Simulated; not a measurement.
# BGeO (doublet): one geometry, many settings at a displaced geometry (v2), part 2 of 2

Gaussian basis; the settings change from run to run.

### 9 CCSD on UHF/cc-pVDZ

The input, in.yaml:

```yaml
crystal:
  periodic: [false, false, false]
  atoms:
    - {symbol: Ge, position_ang: [0.084376, 0.005225, 1.793598]}
    - {symbol: B, position_ang: [-0.080498, 0.013599, -0.289109]}
    - {symbol: O, position_ang: [-0.003878, -0.018825, -1.504489]}
basis:
  gaussian: {orbitals: cc-pVDZ, fitting: {mean_field: def2-universal-jkfit}, point_charges: [{charge: 0.50, position_ang: [3.242, -0.162, -0.970]}]}
magnetization: {spin_polarized: true, initial_magnetization: 1}
correlation: {method: ccsd, electrons: valence}
scf: {lower_state_search: light}
```

The run is started by

```bash
> dft run in.yaml --threads 1 --pin off --events-out ev --progress --plain --max-ram 2393MiB
```

The log of the run:

```text
Functional definition: HF
  name "HF"
  cite "Fock, Z. Phys. 61, 126 (1930) doi:10.1007/BF01340294"
  parent pbe
  exchange = exact_x
  correlation = 0
418 factors; integrals over basis functions are off by at most 8.9e-2 eV
mean field evaluation 1: about -59176.9462 eV, gradient 3.1e1 eV
mean field evaluation 2: about -59178.2991 eV, gradient 3.1e1 eV
mean field evaluation 4: about -59182.1002 eV, gradient 8.5e-1 eV
mean field evaluation 8: about -59182.1132 eV, gradient 3.5e-6 eV
mean field evaluation 16: about -59182.0750 eV, gradient 1.5e-1 eV
mean field evaluation 32: about -59182.0794 eV, gradient 3.7e-1 eV
mean field evaluation 64: about -59177.6095 eV, gradient 3.5e0 eV
mean field evaluation 96: about -59178.2728 eV, gradient 2.4e-1 eV
mean field evaluation 128: about -59179.6154 eV, gradient 4.5e0 eV
mean field evaluation 160: about -59179.8937 eV, gradient 2.0e-1 eV
mean field evaluation 192: about -59178.8876 eV, gradient 3.3e-1 eV
mean field evaluation 224: about -59178.2672 eV, gradient 3.6e-1 eV
mean field evaluation 256: about -59179.7922 eV, gradient 4.3e0 eV
mean field evaluation 288: about -59182.0200 eV, gradient 2.5e-3 eV
mean field evaluation 320: about -59176.9958 eV, gradient 5.6e-1 eV
mean field evaluation 352: about -59179.9008 eV, gradient 3.6e-1 eV
mean field evaluation 384: about -59175.4256 eV, gradient 1.5e0 eV
mean field evaluation 416: about -59178.8945 eV, gradient 2.4e-3 eV
mean field evaluation 448: about -59175.5181 eV, gradient 5.2e0 eV
mean field -59182.11316522 eV, -2174.9025437447 hartree, gradient 3.5e-6 eV, S^2 0.762874; 15 other end points of the search recorded, 0 dependent functions left out
determinant -59182.11316522 eV, -2174.9025437447 hartree, with singles and doubles -59191.58884515 eV, -2175.2507685593 hartree
determinant -59182.02000822 eV, -2174.8991202883 hartree, with singles and doubles -59191.50047137 eV, -2175.2475208828 hartree
determinant -59179.90735300 eV, -2174.8214816410 hartree, with singles and doubles -59189.18060526 eV, -2175.1622673757 hartree
determinant -59179.89628406 eV, -2174.8210748649 hartree, with singles and doubles -59189.18993757 eV, -2175.1626103318 hartree
determinant -59179.87490115 eV, -2174.8202890574 hartree, with singles and doubles -59189.10105554 eV, -2175.1593439774 hartree
determinant -59178.89447314 eV, -2174.7842589926 hartree, with singles and doubles -59188.35380125 eV, -2175.1318828889 hartree
determinant -59178.69773563 eV, -2174.7770290225 hartree, with singles and doubles -59188.18700339 eV, -2175.1257531805 hartree
determinant -59182.11316522 eV, -2174.9025437447 hartree, with singles and doubles -59191.58972703 eV, -2175.2508009678 hartree
determinant -59182.02000822 eV, -2174.8991202883 hartree, with singles and doubles -59191.50171171 eV, -2175.2475664644 hartree
11 core orbitals not correlated: weight in the atoms' cores, before any rotation towards them, 1.000 or more for the frozen orbitals, at most 0.000 for the correlated occupied ones
reference -59182.11316522 eV, -2174.9025437447 hartree; 12, 11 occupied and 32, 33 virtual orbitals, 418 factors
second order -8.97703397 eV of doubles, -0.00000000 eV of singles
cycle   1  -9.47656502 eV  change   -3.2e-6 eV  update   9.1e-6
Total energy: -59191.58973024 eV, -2175.2508010857 hartree
```

Run time: 31 s. Hardware: 1 thread of Intel Xeon at 2.80GHz, shared host.

From the report: ⟨S²⟩ of the determinant 0.763 (pure doublet: 0.75); correlation -9.4766 eV; T1 0.018; largest double amplitude 0.07.

### 10 MP2 on UHF/cc-pVDZ

The input, in.yaml:

```yaml
crystal:
  periodic: [false, false, false]
  atoms:
    - {symbol: Ge, position_ang: [0.084376, 0.005225, 1.793598]}
    - {symbol: B, position_ang: [-0.080498, 0.013599, -0.289109]}
    - {symbol: O, position_ang: [-0.003878, -0.018825, -1.504489]}
basis:
  gaussian: {orbitals: cc-pVDZ}
magnetization: {spin_polarized: true, initial_magnetization: 1}
correlation: {method: mp2, electrons: outside_noble_gas}
```

Same command.

The log of the run:

```text
Functional definition: HF
  name "HF"
  cite "Fock, Z. Phys. 61, 126 (1930) doi:10.1007/BF01340294"
  parent pbe
  exchange = exact_x
  correlation = 0
589 factors; integrals over basis functions are off by at most 7.7e-4 eV
mean field evaluation 1: about -59176.9524 eV, gradient 3.1e1 eV
mean field evaluation 2: about -59176.9933 eV, gradient 3.1e1 eV
mean field evaluation 4: about -59181.8731 eV, gradient 2.7e0 eV
mean field evaluation 8: about -59181.9753 eV, gradient 2.8e-1 eV
mean field evaluation 16: about -59181.9771 eV, gradient 3.8e-6 eV
mean field evaluation 32: about -59181.9725 eV, gradient 2.1e-6 eV
mean field evaluation 64: about -59178.4663 eV, gradient 1.3e0 eV
mean field evaluation 96: about -59181.9737 eV, gradient 5.2e-1 eV
mean field evaluation 128: about -59181.9701 eV, gradient 1.3e-1 eV
mean field evaluation 160: about -59181.9769 eV, gradient 2.8e-3 eV
mean field evaluation 192: about -59181.9720 eV, gradient 1.9e-1 eV
mean field evaluation 224: about -59181.9771 eV, gradient 3.0e-3 eV
mean field -59181.97707014 eV, -2174.8975423427 hartree, gradient 4.4e-10 eV, S^2 0.762592; 13 other end points of the search recorded, 0 dependent functions left out
16 core orbitals not correlated: weight in the atoms' cores, before any rotation towards them, 1.000 or more for the frozen orbitals, at most 0.000 for the correlated occupied ones
reference -59181.97707014 eV, -2174.8975423427 hartree; 7, 6 occupied and 32, 33 virtual orbitals, 589 factors
second order -8.52163701 eV of doubles, -0.00000000 eV of singles
Total energy: -59190.49870714 eV, -2175.2107067265 hartree
```

It took 18 s on 1 thread of Intel Xeon at 2.80GHz, shared host.

From the report: ⟨S²⟩ of the determinant 0.763 (pure doublet: 0.75).

### 11 All runs side by side

Where basis and cores are those of an earlier UCCSDT(Q)/cc-pVDZ run (-59191.4052 eV), and the records show the same count of frozen orbitals and kind of state, the miss against it is given; a blank cell means that this couldn't be shown.

```tsv
level	correlated	functions	energy (eV)	from UCCSDT(Q) (meV)	time
NEVPT2(13,7)/STO-3G (mean of several states)	outside noble gas	28	-58502.7597		4 s
MP2 on ROHF/6-31G (relativity set)	all	47	-59658.2730		13 s
CCSD(T) on ROHF/def2-SVP	outside noble gas	60	-59182.6322		30 s
CASSCF(9,6)/6-31G (lowest root of an average)		47	-59172.4230		21 s
CCSD(T)/6-31G* (on r2SCAN orbitals)	outside noble gas	65	-59183.7046		36 s
CCSD(T) on ROHF/STO-3G	outside noble gas	28	-58507.0973		6.5 s
CASSCF(3,5)/cc-pVDZ		55	-59182.7048		28 s
CCSD on UHF/cc-pVDZ (beside a point charge)	valence	55	-59191.5897		31 s
MP2 on UHF/cc-pVDZ	outside noble gas	55	-59190.4987	906.5	18 s
```

### 12 What came out

This closing draws on all 2 parts.

| quantity | value |
| --- | --- |
| runs | 9 |
| quickest | NEVPT2(13,7)/STO-3G (mean of several states), 4 s |
| slowest | CCSD(T)/6-31G* (on r2SCAN orbitals), 36 s |

What this shows: Total energies in different bases, with other cores or another treatment of relativity can't be set against each other. «valence» and «outside noble gas» are the program's key words; the logs give how many orbitals each freezes, and for Ga to Kr the 3d shell needn't follow the word's plain sense. CCSD(T)/6-31G* (on r2SCAN orbitals) took 9 times as long as NEVPT2(13,7)/STO-3G (mean of several states); the jobs differ in more than the method.
